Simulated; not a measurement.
# Ti⁴⁺ in [Ar]: an all-electron calculation

What are the levels of the titanium ion Ti4+, how large are its shells, and how does its energy divide?

The numbers are computed with a radial shooting solver on a logarithmic mesh, Libxc functionals (scalar-relativistic Kohn-Sham, LDA (Slater exchange, Perdew-Wang correlation), spin-polarised, spherical densities, finite nucleus), except any that are marked as measured or tabulated.

## (1) The system

* element: titanium (Z = 22)
* charge: +4
* electrons: 18
* configuration: [Ar]
* nuclear rms radius: 3.5921 fm

The outer shells:

Ti⁴⁺
```
[Ne] core
3s [↑↓]
3p [↑↓][↑↓][↑↓]
```

## (2) Self-consistent calculation

Input:

```text
Z 22
configuration [Ar]
relativity scalar-relativistic
functional lda,pw
spin polarised
nucleus finite rms 3.5921 fm
c 137.035999084
```

Q: Predict the outcome of this run.

The runs gave:

```
                        quantity                   value
                    total energy      -848.33977 hartree
exchange-correlation share of it                  4.54 %
                            −T/E                  1.0080
          highest occupied level          3p, -89.419 eV
    most extended occupied level  3p up, <r> = 1.03 bohr
 radius at density 0.001 e/bohr³               2.52 bohr
    maxima of the radial density                       3
         ionisation energy, NIST         99.30 (exp.) eV
```

3 principal shells are occupied and 3 maxima appear in the radial density. Relativity lifts −T/E to 1.008. The top level binds by 89.419 eV, 90 % of the NIST ionisation energy of 99.30 eV. 

**Sources of the measured values.**

NIST reports: ionisation energy of Ti⁴⁺ 99.299 ± 0.012 eV.

Timing: the run behind this took 0.13 s of wall time on one thread (processor not recorded).
